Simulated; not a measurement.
# InSe: H on a Se site, part 3 of 3

What does H on a Se site do to the electrons of InSe (P-6m2 host)? The defect is relaxed in a supercell and its densities are compared with the perfect crystal's.

DFT PBE, scalar-relativistic, plane waves, PAW.

## (4) The neutral defect

input.yaml reads:

```yaml
crystal:
  lattice:
    - [8.094659, 0.0, 0.0]
    - [-4.047329, 7.01018, 0.0]
    - [0.0, 0.0, 18.052065]
  atoms:
    - { symbol: In, position: [-0.0011089627, -0.0019994038, 0.5780392035] }
    - { symbol: In, position: [-0.0009192733, 0.4983448208, 0.5788626649] }
    - { symbol: In, position: [0.499137716, -0.0018975596, 0.5780341] }
    - { symbol: In, position: [0.4990904625, 0.498207662, 0.5776704322] }
    - { symbol: In, position: [-0.0009836188, -0.0011363064, 0.4218451256] }
    - { symbol: In, position: [-0.0008380666, 0.4985658887, 0.4223911291] }
    - { symbol: In, position: [0.4993684429, -0.0011775322, 0.4218837896] }
    - { symbol: In, position: [0.499239952, 0.4988834511, 0.4215556678] }
    - { symbol: In, position: [0.1735663153, 0.3145632905, 0.9116054158], spin: 0.5 }
    - { symbol: In, position: [0.132090118, 0.7645416327, 0.9327088805], spin: 0.5 }
    - { symbol: In, position: [0.6368089555, 0.310691855, 0.9111767412], spin: 0.5 }
    - { symbol: In, position: [0.6663670108, 0.8326874775, 0.9198475837] }
    - { symbol: In, position: [0.1612679002, 0.3416336375, 0.0696825469] }
    - { symbol: In, position: [0.1681352692, 0.8395846398, 0.0867127778] }
    - { symbol: In, position: [0.6767228278, 0.340974147, 0.0693006131] }
    - { symbol: In, position: [0.6698987361, 0.8395368707, 0.0761310423] }
    - { symbol: H, position: [0.3704338969, 0.2455789528, 0.8862553633], spin: 0.5 }
    - { symbol: Se, position: [0.3315028977, 0.665306466, 0.8472516288] }
    - { symbol: Se, position: [0.8304470015, 0.159972324, 0.84479143] }
    - { symbol: Se, position: [0.8327068813, 0.6632214107, 0.8477550365] }
    - { symbol: Se, position: [0.3393536351, 0.1824347601, 0.1433174215] }
    - { symbol: Se, position: [0.3381765861, 0.6688433592, 0.1490492138] }
    - { symbol: Se, position: [0.8341681875, 0.1714748967, 0.1470097959] }
    - { symbol: Se, position: [0.8283627644, 0.6672377321, 0.1494786297] }
    - { symbol: Se, position: [0.1663695249, 0.33117466, 0.6499190119] }
    - { symbol: Se, position: [0.1662978505, 0.8325394763, 0.6500615821] }
    - { symbol: Se, position: [0.664695704, 0.3311578397, 0.6499883915] }
    - { symbol: Se, position: [0.6654354217, 0.8309971311, 0.6496498477] }
    - { symbol: Se, position: [0.1655301708, 0.3321858674, 0.350303451] }
    - { symbol: Se, position: [0.1656684052, 0.8317507448, 0.3505718254] }
    - { symbol: Se, position: [0.6663014135, 0.3321566046, 0.35038577] }
    - { symbol: Se, position: [0.6659422746, 0.8324037177, 0.3501224407] }
magnetization:
  spin_polarized: true
basis:
  ecutwfc: 420
  fft_grid_basis: typed
kpoints:
  mp_grid: { grid: [3, 3, 1] }
hamiltonian:
  xc: pbe
  pseudopotentials: { kind: paw }
scf:
  occupations: { method: gaussian, width: 0.05 }
output:
  forces: true
  stress: false
  eigenvalues: true
  bader: true
  write_density: true
  volumetric_format: npy
  populations: true
```

Started as:

```console
$ dft run input.yaml --threads 4 --pin off --max-ram 10240MiB --backend cpu --events-out ev --progress --plain --runs-dir out
```

The log of the run (excerpt; [...] marks lines left out):

```text
Warning: RAYON_NUM_THREADS=4 ignored (pool sized by the plan → 4); use --threads N
[...]
Pseudopotentials: kind: paw
Pseudopotential: In, paw, valence charge 13, recommended cutoff 420 eV (normal), In.paw
Pseudopotential: H, paw, valence charge 1, recommended cutoff 420 eV (normal), H.paw
Pseudopotential: Se, paw, valence charge 16, recommended cutoff 420 eV (normal), Se.paw
Functional definition: PBE
[...]
Crystal: 32 atoms, lattice volume = 1024.365 Å³
[...]
    21     Se     -0.6915     0.0016     0.0150
    22     Se     -0.6956     0.0016     0.0210
    23     Se     -0.6887     0.0016     0.0154
    24     Se     -0.7020     0.0016     0.0004
    25     Se     -0.6986     0.0016     0.0002
    26     Se     -0.7018     0.0016     0.0005
    27     Se     -0.6940     0.0016     0.0001
    28     Se     -0.6894     0.0016     0.0002
    29     Se     -0.6942     0.0016     0.0003
    30     Se     -0.6899     0.0016     0.0002
    31     Se     -0.6901     0.0016     0.0006
  estimated error of the sums over rays = 3.7e-4 e
```

It took 10 min on 4 threads of Arm Neoverse N1, shared host; peak memory 5.7 GiB.

Density of the defect cell less that of the perfect one in a lattice plane of the grid's cell (edges 8.09 and 18.05 Å, at 0.171 of the third edge), which holds Se.

Ten even steps from ' ' (-18.57 e/Å³) to '@' (0.81 e/Å³):
```
@@@@@@@@@@@@@@@@@@@@
@@@@@@@@@@@@@@@@@@@@
@@@@@@  ##@@@@@@%%@@
@@@@@@@@@@@@@@@@@@@@
@@@@@@@@@@@@@@@@@@@@
@@@@@@@@@@@@@@@@@@@@
@@@@@@@@@@@@@@@@@@@@
@@@@@@@@@@@@@@@@@@@@
@@@@@@@@@@@@@@@@@@@@
@@@@@@@@@@@@@@@@@@@@
@@@@@@@@@@@@@@@@@@@@
@@@@@@@@@@@@@@@@@@@@
@@@@@@@@@@@@@@@@@@@@
@@@@@@@@@@@@@@@@@@@@
@@@@@@@@@@@@@@@@@@@@
@@@@@@@@@@@@@@@@@@@@
@@@@@@%%@@@@@@@@@@@@
@@@@@@@@@@@@@@@@@@@@
@@@@@@@@@@@@@@@@@@@@
@@@@@@@@@@@@@@@@@@@@
```
Columns run along the first of these edges and rows up along the second, over one cell in 10 and 20 even steps from the bottom left corner. Atoms in the plane (fractional): Se at (0.83, 0.84), Se at (0.34, 0.14), Se at (0.83, 0.15).

## (5) Energy-resolved densities of the defect cell

input.yaml reads:

```yaml
crystal:
  lattice:
    - [8.094659, 0.0, 0.0]
    - [-4.047329, 7.01018, 0.0]
    - [0.0, 0.0, 18.052065]
  atoms:
    - { symbol: In, position: [-0.0011089627, -0.0019994038, 0.5780392035] }
    - { symbol: In, position: [-0.0009192733, 0.4983448208, 0.5788626649] }
    - { symbol: In, position: [0.499137716, -0.0018975596, 0.5780341] }
    - { symbol: In, position: [0.4990904625, 0.498207662, 0.5776704322] }
    - { symbol: In, position: [-0.0009836188, -0.0011363064, 0.4218451256] }
    - { symbol: In, position: [-0.0008380666, 0.4985658887, 0.4223911291] }
    - { symbol: In, position: [0.4993684429, -0.0011775322, 0.4218837896] }
    - { symbol: In, position: [0.499239952, 0.4988834511, 0.4215556678] }
    - { symbol: In, position: [0.1735663153, 0.3145632905, 0.9116054158], spin: 0.01 }
    - { symbol: In, position: [0.132090118, 0.7645416327, 0.9327088805], spin: 0.01 }
    - { symbol: In, position: [0.6368089555, 0.310691855, 0.9111767412], spin: 0.01 }
    - { symbol: In, position: [0.6663670108, 0.8326874775, 0.9198475837] }
    - { symbol: In, position: [0.1612679002, 0.3416336375, 0.0696825469], spin: 0.01 }
    - { symbol: In, position: [0.1681352692, 0.8395846398, 0.0867127778] }
    - { symbol: In, position: [0.6767228278, 0.340974147, 0.0693006131], spin: 0.01 }
    - { symbol: In, position: [0.6698987361, 0.8395368707, 0.0761310423] }
    - { symbol: H, position: [0.3704338969, 0.2455789528, 0.8862553633], spin: 0.01 }
    - { symbol: Se, position: [0.3315028977, 0.665306466, 0.8472516288] }
    - { symbol: Se, position: [0.8304470015, 0.159972324, 0.84479143], spin: 0.01 }
    - { symbol: Se, position: [0.8327068813, 0.6632214107, 0.8477550365] }
    - { symbol: Se, position: [0.3393536351, 0.1824347601, 0.1433174215] }
    - { symbol: Se, position: [0.3381765861, 0.6688433592, 0.1490492138], spin: 0.01 }
    - { symbol: Se, position: [0.8341681875, 0.1714748967, 0.1470097959], spin: 0.01 }
    - { symbol: Se, position: [0.8283627644, 0.6672377321, 0.1494786297], spin: 0.01 }
    - { symbol: Se, position: [0.1663695249, 0.33117466, 0.6499190119] }
    - { symbol: Se, position: [0.1662978505, 0.8325394763, 0.6500615821] }
    - { symbol: Se, position: [0.664695704, 0.3311578397, 0.6499883915] }
    - { symbol: Se, position: [0.6654354217, 0.8309971311, 0.6496498477] }
    - { symbol: Se, position: [0.1655301708, 0.3321858674, 0.350303451] }
    - { symbol: Se, position: [0.1656684052, 0.8317507448, 0.3505718254] }
    - { symbol: Se, position: [0.6663014135, 0.3321566046, 0.35038577] }
    - { symbol: Se, position: [0.6659422746, 0.8324037177, 0.3501224407] }
magnetization:
  spin_polarized: true
basis:
  ecutwfc: 420
  fft_grid_basis: typed
kpoints:
  mp_grid: { grid: [3, 3, 1] }
hamiltonian:
  xc: pbe
  pseudopotentials: { kind: paw }
scf:
  occupations: { method: gaussian, width: 0.05 }
  n_extra_bands: 12
output:
  forces: true
  stress: false
  eigenvalues: true
  bader: false
  write_density: false
  volumetric_format: npy
  populations: true
  band_densities:
    - { e_range: [-0.25, 0.25] }
    - { e_range: [-1.2, 0.0] }
    - { e_range: [0.0, 1.2] }
  dos:
    e_range: [-30, 8]
    de: 0.02
    method: { smearing: { sigma: 0.03, scheme: gaussian } }
    projected: { site_lists: { H: [H], In: [In], Se: [Se] } }
checkpoint:
  read: start.run
  write: ck
  compress: false
  write_wavefunctions: false
  write_every: 100000
```

Started as:

```console
$ dft run input.yaml --threads 4 --pin off --max-ram 10240MiB --backend cpu --events-out ev --progress --plain --runs-dir out
```

The log of the run (excerpt; [...] marks lines left out):

```text
Warning: the band count 237 (scf.n_extra_bands) hosts the net moment |M| = 0.1000 μB (N_el = 449) but caps the reachable moment at 2·n_bands − N_el = 25.0000 μB, below the 270 bands that the automatic rule leaves for it — a moment growing past the seed, or the majority channel's smearing [...]
Warning: checkpoint.read: spin seed differs: saved 4f8dc71d4303…, current 23a89e6f7676…; the loaded state replaces the seed-built initial guess (but the starting_ns of a DFT+U solve that opens without the state's occupation matrices), so the run may converge into the producing seed's [...]
Warning: RAYON_NUM_THREADS=4 ignored (pool sized by the plan → 4); use --threads N
[...]
    20     Se     16.1982    -0.0026
    21     Se     16.1911     0.0159
    22     Se     16.1942     0.0218
    23     Se     16.1888     0.0162
    24     Se     16.1911     0.0001
    25     Se     16.1914     0.0001
    26     Se     16.1908     0.0001
    27     Se     16.1858     0.0001
    28     Se     16.1826     0.0001
    29     Se     16.1848     0.0001
    30     Se     16.1830     0.0001
    31     Se     16.1823     0.0001
  spilling = 0.001895 (of n_electrons = 449.000000)
--- Band densities, each state counted as filled ---
  window                                       electrons  max residual (eV)  cut levels
  e_range: [-0.25, 0.25]             0.777778 + 0.777778             3.0e-6           0
  e_range: [-1.2, 0]                 1.888889 + 1.666667             4.5e-6           0
  e_range: [0, 1.2]                  3.000000 + 3.222222             3.0e-6           0
```

Wall time 8.3 min (4 threads of Arm Neoverse N1, shared host); peak memory 5.8 GiB.

A state near the Fermi level.

The state is partly localised: about 45 % lies on the atoms within 3.2 Å of the site, which are 10 % of all atoms; the largest shares are on two In atoms 2.4 Å from the site (30 % together), one In atom 3.2 Å from the site (10 %), one Se atom 4.1 Å from the site (10 %) and one Se atom 6.7 Å from the site (under 10 %). Its character is In 5p (40 %), In 5s (30 %) and Se 4p (25 %). The perfect supercell's gap is 0.7 eV at this level.

## (6) The defect with charge -1

input.yaml reads:

```yaml
crystal:
  lattice:
    - [8.094659, 0.0, 0.0]
    - [-4.047329, 7.01018, 0.0]
    - [0.0, 0.0, 18.052065]
  atoms:
    - { symbol: In, position: [-0.0011089627, -0.0019994038, 0.5780392035] }
    - { symbol: In, position: [-0.0009192733, 0.4983448208, 0.5788626649] }
    - { symbol: In, position: [0.499137716, -0.0018975596, 0.5780341] }
    - { symbol: In, position: [0.4990904625, 0.498207662, 0.5776704322] }
    - { symbol: In, position: [-0.0009836188, -0.0011363064, 0.4218451256] }
    - { symbol: In, position: [-0.0008380666, 0.4985658887, 0.4223911291] }
    - { symbol: In, position: [0.4993684429, -0.0011775322, 0.4218837896] }
    - { symbol: In, position: [0.499239952, 0.4988834511, 0.4215556678] }
    - { symbol: In, position: [0.1735663153, 0.3145632905, 0.9116054158], spin: 0.5 }
    - { symbol: In, position: [0.132090118, 0.7645416327, 0.9327088805], spin: 0.5 }
    - { symbol: In, position: [0.6368089555, 0.310691855, 0.9111767412], spin: 0.5 }
    - { symbol: In, position: [0.6663670108, 0.8326874775, 0.9198475837] }
    - { symbol: In, position: [0.1612679002, 0.3416336375, 0.0696825469] }
    - { symbol: In, position: [0.1681352692, 0.8395846398, 0.0867127778] }
    - { symbol: In, position: [0.6767228278, 0.340974147, 0.0693006131] }
    - { symbol: In, position: [0.6698987361, 0.8395368707, 0.0761310423] }
    - { symbol: H, position: [0.3704338969, 0.2455789528, 0.8862553633], spin: 0.5 }
    - { symbol: Se, position: [0.3315028977, 0.665306466, 0.8472516288] }
    - { symbol: Se, position: [0.8304470015, 0.159972324, 0.84479143] }
    - { symbol: Se, position: [0.8327068813, 0.6632214107, 0.8477550365] }
    - { symbol: Se, position: [0.3393536351, 0.1824347601, 0.1433174215] }
    - { symbol: Se, position: [0.3381765861, 0.6688433592, 0.1490492138] }
    - { symbol: Se, position: [0.8341681875, 0.1714748967, 0.1470097959] }
    - { symbol: Se, position: [0.8283627644, 0.6672377321, 0.1494786297] }
    - { symbol: Se, position: [0.1663695249, 0.33117466, 0.6499190119] }
    - { symbol: Se, position: [0.1662978505, 0.8325394763, 0.6500615821] }
    - { symbol: Se, position: [0.664695704, 0.3311578397, 0.6499883915] }
    - { symbol: Se, position: [0.6654354217, 0.8309971311, 0.6496498477] }
    - { symbol: Se, position: [0.1655301708, 0.3321858674, 0.350303451] }
    - { symbol: Se, position: [0.1656684052, 0.8317507448, 0.3505718254] }
    - { symbol: Se, position: [0.6663014135, 0.3321566046, 0.35038577] }
    - { symbol: Se, position: [0.6659422746, 0.8324037177, 0.3501224407] }
magnetization:
  spin_polarized: true
total_charge: -1
basis:
  ecutwfc: 420
  fft_grid_basis: typed
kpoints:
  mp_grid: { grid: [3, 3, 1] }
hamiltonian:
  xc: pbe
  pseudopotentials: { kind: paw }
scf:
  occupations: { method: gaussian, width: 0.05 }
output:
  forces: true
  stress: false
  eigenvalues: true
  bader: true
  write_density: true
  volumetric_format: npy
  populations: true
```

Started as:

```console
$ dft run input.yaml --threads 4 --pin off --max-ram 10240MiB --backend cpu --events-out ev --progress --plain --runs-dir out
```

The log of the run (excerpt; [...] marks lines left out):

```text
Warning: RAYON_NUM_THREADS=4 ignored (pool sized by the plan → 4); use --threads N
[...]
[... 5 set-up lines as earlier in the session ...]
[...]
Crystal: 32 atoms, lattice volume = 1024.365 Å³
[...]
WARN: the starting moments were not kept: the SCF closed with an absolute magnetisation of 9.0e-4 μB, where they sum to 2 μB in size (4 sites). That is at most 0.1 of that sum. Measured as dr2_m measures the in/out step, that magnetisation stands 1.7e-8 eV from none, at or under the [...]
    18     Se     -0.7279     0.0013     0.0000
    19     Se     -0.7320     0.0015     0.0000
    20     Se     -0.7406     0.0015     0.0000
    21     Se     -0.7331     0.0016     0.0000
    22     Se     -0.7369     0.0016     0.0000
    23     Se     -0.7311     0.0015     0.0000
    24     Se     -0.7175     0.0016     0.0000
    25     Se     -0.7149     0.0016     0.0000
    26     Se     -0.7174     0.0016     0.0000
    27     Se     -0.7082     0.0016     0.0000
    28     Se     -0.7077     0.0016     0.0000
    29     Se     -0.7119     0.0016     0.0000
    30     Se     -0.7079     0.0016     0.0000
    31     Se     -0.7071     0.0016     0.0000
  estimated error of the sums over rays = 3.8e-4 e
```

It took 13 min on 4 threads of Arm Neoverse N1, shared host; peak memory 5.7 GiB.

## (7) Summary of results

The summary covers parts 1 to 3.

| quantity | value |
| --- | --- |
| gap of the perfect supercell on its mesh | 0.73 eV |
| neutral defect | moment 0.31 μB, largest force 0.06 eV/Å |
| charge -1 | moment 0.00 μB, largest force 0.19 eV/Å |

In words: The state is partly localised: about 45 % lies on the atoms within 3.2 Å of the site, which are 10 % of all atoms; the largest shares are on two In atoms 2.4 Å from the site (30 % together), one In atom 3.2 Å from the site (10 %), one Se atom 4.1 Å from the site (10 %) and one Se atom 6.7 Å from the site (under 10 %). Its character is In 5p (40 %), In 5s (30 %) and Se 4p (25 %). The defect was only partly relaxed, so a localised, distorted state may have been missed. The supercell is small: defect states overlap with their copies. A semilocal functional narrows the host's gap and tends to spread defect states.

Spin-orbit coupling is left out, though the cell holds In; it can move the gap.
